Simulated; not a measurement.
**Ge₂NH (singlet): B2PLYP, RKS PBE0, RPA-PBE over vertical spin and charge gaps and displaced geometries, cc-pVDZ**

Aim: run Ge₂NH (singlet) with these functionals over vertical spin and charge gaps and displaced geometries, and hold them against the top wave-function level at the same points.

Method: cc-pVDZ, all electrons in the functionals, frozen cores in the correlation of double hybrids and RPA; program: unnamed code, Gaussian basis.

The runs, in order: B2PLYP, RKS PBE0, RPA-PBE, at charge 0, singlet; charge 0, triplet; charge 1, doublet; displaced geometry v1; displaced geometry v2 (not every functional at every point).

20 further runs of the same task are left out: 9 that didn't finish, 11 set aside as unsound or not needed. Runs told in other sessions of the task aren't counted.

### Step 1. The system

The geometry is a PBE0/def2-TZVP stationary point (not a proven minimum). No spin-orbit coupling is included. The filled d shell of Ge may be among the frozen orbitals whatever the setting's name suggests.

4 atoms, charge 0, spin multiplicity 1.

Atoms are counted from 1 here; the program's logs count them from 0.

Bond lengths: Ge1–Ge2 2.332 Å, Ge2–N3 1.702 Å, N3–H4 1.020 Å. Angles: Ge1–Ge2–N3 168.8°, Ge2–N3–H4 114.3°.

Geometry (Å):

```xyz
4
Ge2HN
Ge   -0.00001   -0.12182    2.72978
Ge   -0.00002   -0.05444    0.39864
N     0.00000   -0.33564   -1.28005
H     0.00003    0.51190   -1.84837
```

No dispersion term is added.

The geometry shown and the zero of energy belong to the point charge 0, singlet. The yardstick, UCCSD(T), and other wave-function levels (R restricted, U unrestricted, valence and pair active spaces) come from earlier runs.

### Step 2. B2PLYP, charge 0, singlet

Contents of in.yaml:

```yaml
crystal:
  periodic: [false, false, false]
  atoms:
    - {symbol: Ge, position_ang: [-0.000008, -0.121823, 2.729775]}
    - {symbol: Ge, position_ang: [-0.000015, -0.054440, 0.398639]}
    - {symbol: N, position_ang: [-0.000002, -0.335637, -1.280045]}
    - {symbol: H, position_ang: [0.000025, 0.511900, -1.848369]}
basis:
  gaussian: {orbitals: cc-pVDZ}
magnetization: {spin_polarized: true, initial_magnetization: 0}
hamiltonian: {xc: {name: B2PLYP}}
correlation: {electrons: outside_noble_gas}
```

Run with:

```sh
$ dft run in.yaml --threads 1 --pin off --events-out ev --progress --plain --max-ram 2393MiB
```

Output:

```text
Functional definition: B2PLYP
  name "B2PLYP"
  cite "Grimme, J. Chem. Phys. 124, 034108 (2006) doi:10.1063/1.2148954"
  cite "Becke, Phys. Rev. A 38, 3098 (1988) doi:10.1103/PhysRevA.38.3098"
  cite "Lee, Yang & Parr, Phys. Rev. B 37, 785 (1988) doi:10.1103/PhysRevB.37.785"
  parameter a = 0.53
  parameter c = 0.27
  exchange = (1 - a)*b88_x + a*exact_x
  correlation = (1 - c)*lyp_c + c*(mp2_os + mp2_ss)
838 factors; integrals over basis functions are off by at most 9.1e-4 eV
mean field evaluation 1: about -114503.3229 eV, gradient 3.9e1 eV
mean field evaluation 2: about -114503.3256 eV, gradient 3.9e1 eV
mean field evaluation 4: about -114509.7242 eV, gradient 1.1e1 eV
mean field evaluation 8: about -114511.1125 eV, gradient 4.0e-1 eV
mean field evaluation 16: about -114511.1133 eV, gradient 9.7e-5 eV
mean field evaluation 32: about -114511.5335 eV, gradient 9.9e-2 eV
mean field evaluation 64: about -114511.5483 eV, gradient 1.3e-1 eV
mean field evaluation 96: about -114511.3166 eV, gradient 9.2e-1 eV
mean field evaluation 128: about -114511.5501 eV, gradient 1.5e-2 eV
mean field evaluation 160: about -114483.5117 eV, gradient 2.8e1 eV
mean field -114511.55014981 eV, -4208.2218492892 hartree, gradient 1.9e-6 eV, S^2 1.061995; 11 other end points of the search recorded, 0 dependent functions left out
29 core orbitals not correlated: weight in the atoms' cores, before any rotation towards them, 0.995 or more for the frozen orbitals, at most 0.005 for the correlated occupied ones
reference -114511.55028011 eV, -4208.2218540774 hartree; 7, 7 occupied and 37, 37 virtual orbitals, 838 factors
second order -11.14113203 eV of doubles, -0.00000000 eV of singles
Total energy: -114514.55838576 eV, -4208.3323999210 hartree
```

Wall time 56 s (1 thread of Arm Neoverse V1, shared host); peak memory 0.34 GiB.

From the report: ⟨S²⟩ of the determinant 1.062 (pure singlet: 0.00). The determinant of B2PLYP (⟨S²⟩ 1.06) is far from a pure spin state, so its energy mixes those of several spin states; that is harmless only where they are near-degenerate.

### Step 3. B2PLYP, charge 0, triplet

Edit in.yaml of step 2 so:

```diff
@@ -9,3 +9,3 @@
   gaussian: {orbitals: cc-pVDZ}
-magnetization: {spin_polarized: true, initial_magnetization: 0}
+magnetization: {spin_polarized: true, initial_magnetization: 2}
 hamiltonian: {xc: {name: B2PLYP}}
```

Same command.

Output, cut to the lines that bear on the results:

```text
Functional definition: B2PLYP
  name "B2PLYP"
  cite "Grimme, J. Chem. Phys. 124, 034108 (2006) doi:10.1063/1.2148954"
  cite "Becke, Phys. Rev. A 38, 3098 (1988) doi:10.1103/PhysRevA.38.3098"
  cite "Lee, Yang & Parr, Phys. Rev. B 37, 785 (1988) doi:10.1103/PhysRevB.37.785"
[...]
838 factors; integrals over basis functions are off by at most 9.1e-4 eV
[...]
mean field -114511.75077014 eV, -4208.2292219502 hartree, gradient 1.8e-6 eV, S^2 2.055121; 6 other end points of the search recorded, 0 dependent functions left out
29 core orbitals not correlated: weight in the atoms' cores, before any rotation towards them, 0.996 or more for the frozen orbitals, at most 0.005 for the correlated occupied ones
reference -114511.75090078 eV, -4208.2292267512 hartree; 8, 6 occupied and 36, 38 virtual orbitals, 838 factors
second order -11.15463679 eV of doubles, -0.00000000 eV of singles
Total energy: -114514.76265271 eV, -4208.3399065933 hartree
```

Run time: 16 s. Hardware: 1 thread of Arm Neoverse V1, shared host; peak memory 0.33 GiB.

From the report: ⟨S²⟩ of the determinant 2.055 (pure triplet: 2.00).

From charge 0, singlet: -19.7 kJ/mol.

### Step 4. B2PLYP, charge 1, doublet

Edit in.yaml of step 3 so:

```diff
@@ -9,3 +9,4 @@
   gaussian: {orbitals: cc-pVDZ}
-magnetization: {spin_polarized: true, initial_magnetization: 2}
+total_charge: 1
+magnetization: {spin_polarized: true, initial_magnetization: 1}
 hamiltonian: {xc: {name: B2PLYP}}
```

Launched as before.

Output, cut to the lines that bear on the results:

```text
Functional definition: B2PLYP
  name "B2PLYP"
  cite "Grimme, J. Chem. Phys. 124, 034108 (2006) doi:10.1063/1.2148954"
  cite "Becke, Phys. Rev. A 38, 3098 (1988) doi:10.1103/PhysRevA.38.3098"
  cite "Lee, Yang & Parr, Phys. Rev. B 37, 785 (1988) doi:10.1103/PhysRevB.37.785"
[...]
838 factors; integrals over basis functions are off by at most 9.1e-4 eV
[...]
mean field -114504.14316650 eV, -4207.9496476731 hartree, gradient 6.6e-6 eV, S^2 1.207945; 7 other end points of the search recorded, 0 dependent functions left out
29 core orbitals not correlated: weight in the atoms' cores, before any rotation towards them, 0.998 or more for the frozen orbitals, at most 0.006 for the correlated occupied ones
reference -114504.14329259 eV, -4207.9496523067 hartree; 7, 6 occupied and 37, 38 virtual orbitals, 838 factors
second order -9.97890445 eV of doubles, -0.00000000 eV of singles
Total energy: -114506.83759679 eV, -4208.0486661598 hartree
```

Wall time 21 s (1 thread of Arm Neoverse V1, shared host); peak memory 0.29 GiB.

From the report: ⟨S²⟩ of the determinant 1.208 (pure doublet: 0.75).

From charge 0, singlet: +744.9 kJ/mol.

### Step 5. B2PLYP, displaced geometry v1

Contents of in.yaml:

```yaml
crystal:
  periodic: [false, false, false]
  atoms:
    - {symbol: Ge, position_ang: [0.002329, -0.123668, 2.751996]}
    - {symbol: Ge, position_ang: [0.001489, -0.072427, 0.409707]}
    - {symbol: N, position_ang: [0.049466, -0.294314, -1.311590]}
    - {symbol: H, position_ang: [-0.053284, 0.490409, -1.850112]}
basis:
  gaussian: {orbitals: cc-pVDZ}
magnetization: {spin_polarized: true, initial_magnetization: 0}
hamiltonian: {xc: {name: B2PLYP}}
correlation: {electrons: outside_noble_gas}
```

The command is unchanged.

Output, cut to the lines that bear on the results:

```text
Functional definition: B2PLYP
  name "B2PLYP"
  cite "Grimme, J. Chem. Phys. 124, 034108 (2006) doi:10.1063/1.2148954"
  cite "Becke, Phys. Rev. A 38, 3098 (1988) doi:10.1103/PhysRevA.38.3098"
  cite "Lee, Yang & Parr, Phys. Rev. B 37, 785 (1988) doi:10.1103/PhysRevB.37.785"
[...]
838 factors; integrals over basis functions are off by at most 7.1e-4 eV
[...]
mean field -114511.43320052 eV, -4208.2175514818 hartree, gradient 2.5e-6 eV, S^2 1.083007; 10 other end points of the search recorded, 0 dependent functions left out
29 core orbitals not correlated: weight in the atoms' cores, before any rotation towards them, 0.996 or more for the frozen orbitals, at most 0.004 for the correlated occupied ones
reference -114511.43332957 eV, -4208.2175562243 hartree; 7, 7 occupied and 37, 37 virtual orbitals, 838 factors
second order -11.06839610 eV of doubles, -0.00000000 eV of singles
Total energy: -114514.42179651 eV, -4208.3273803589 hartree
```

Wall time 40 s (1 thread of Arm Neoverse V1, shared host); peak memory 0.3 GiB.

From the report: ⟨S²⟩ of the determinant 1.083 (pure singlet: 0.00). The determinant of B2PLYP (⟨S²⟩ 1.08) is far from a pure spin state, so its energy mixes those of several spin states; that is harmless only where they are near-degenerate.

From charge 0, singlet: +13.2 kJ/mol.

### Step 6. B2PLYP, displaced geometry v2

Contents of in.yaml:

```yaml
crystal:
  periodic: [false, false, false]
  atoms:
    - {symbol: Ge, position_ang: [0.064560, -0.098074, 2.720616]}
    - {symbol: Ge, position_ang: [-0.100321, -0.022317, 0.401074]}
    - {symbol: N, position_ang: [-0.023687, -0.335938, -1.285790]}
    - {symbol: H, position_ang: [0.059448, 0.456329, -1.835900]}
basis:
  gaussian: {orbitals: cc-pVDZ}
magnetization: {spin_polarized: true, initial_magnetization: 0}
hamiltonian: {xc: {name: B2PLYP}}
correlation: {electrons: outside_noble_gas}
```

Same command.

Output, cut to the lines that bear on the results:

```text
Functional definition: B2PLYP
  name "B2PLYP"
  cite "Grimme, J. Chem. Phys. 124, 034108 (2006) doi:10.1063/1.2148954"
  cite "Becke, Phys. Rev. A 38, 3098 (1988) doi:10.1103/PhysRevA.38.3098"
  cite "Lee, Yang & Parr, Phys. Rev. B 37, 785 (1988) doi:10.1103/PhysRevB.37.785"
[...]
838 factors; integrals over basis functions are off by at most 7.5e-4 eV
[...]
mean field -114511.46417093 eV, -4208.2186896234 hartree, gradient 2.2e-6 eV, S^2 1.073726; 12 other end points of the search recorded, 0 dependent functions left out
29 core orbitals not correlated: weight in the atoms' cores, before any rotation towards them, 0.995 or more for the frozen orbitals, at most 0.004 for the correlated occupied ones
reference -114511.46430097 eV, -4208.2186944024 hartree; 7, 7 occupied and 37, 37 virtual orbitals, 838 factors
second order -11.06050868 eV of doubles, -0.00000000 eV of singles
Total energy: -114514.45063831 eV, -4208.3284402755 hartree
```

Wall time 53 s (1 thread of Arm Neoverse V1, shared host); peak memory 0.34 GiB.

From the report: ⟨S²⟩ of the determinant 1.074 (pure singlet: 0.00). The determinant of B2PLYP (⟨S²⟩ 1.07) is far from a pure spin state, so its energy mixes those of several spin states; that is harmless only where they are near-degenerate.

From charge 0, singlet: +10.4 kJ/mol.

### Step 7. RKS PBE0, charge 0, singlet

Contents of in.yaml:

```yaml
crystal:
  periodic: [false, false, false]
  atoms:
    - {symbol: Ge, position_ang: [-0.000008, -0.121823, 2.729775]}
    - {symbol: Ge, position_ang: [-0.000015, -0.054440, 0.398639]}
    - {symbol: N, position_ang: [-0.000002, -0.335637, -1.280045]}
    - {symbol: H, position_ang: [0.000025, 0.511900, -1.848369]}
basis:
  gaussian: {orbitals: cc-pVDZ}
hamiltonian: {xc: {name: PBE0}}
```

The command is unchanged.

Output:

```text
Functional definition: PBE0
  name "PBE0"
  cite "Adamo & Barone, J. Chem. Phys. 110, 6158 (1999) doi:10.1063/1.478522"
  cite "Perdew, Burke & Ernzerhof, Phys. Rev. Lett. 77, 3865 (1996) doi:10.1103/PhysRevLett.77.3865"
  parent pbe
  parameter a = 0.25
  parameter kappa = 0.804
  parameter beta = 0.06672455060314922
  exchange = (1 - a)*pbe_x(kappa = kappa, mu = beta*pi^2/3) + a*exact_x
  correlation = pbe_c(beta = beta)
838 factors; integrals over basis functions are off by at most 9.1e-4 eV
mean field evaluation 1: about -114512.1881 eV, gradient 6.4e1 eV
mean field evaluation 2: about -114386.4864 eV, gradient 1.6e2 eV
mean field evaluation 4: about -114517.1630 eV, gradient 3.5e1 eV
mean field evaluation 8: about -114522.2703 eV, gradient 2.7e-1 eV
mean field evaluation 16: about -114522.3068 eV, gradient 6.3e-5 eV
mean field -114522.30678899 eV, -4208.6171484879 hartree, gradient 6.2e-6 eV, S^2 0.000000; 2 other end points of the search recorded, 0 dependent functions left out
reference -114522.30681011 eV, -4208.6171492639 hartree; 36, 36 occupied and 37, 37 virtual orbitals, 838 factors
Total energy: -114522.30681011 eV, -4208.6171492639 hartree
```

It took 3.9 s on 1 thread of Arm Neoverse V1, shared host.

[end of part 1 of 2]
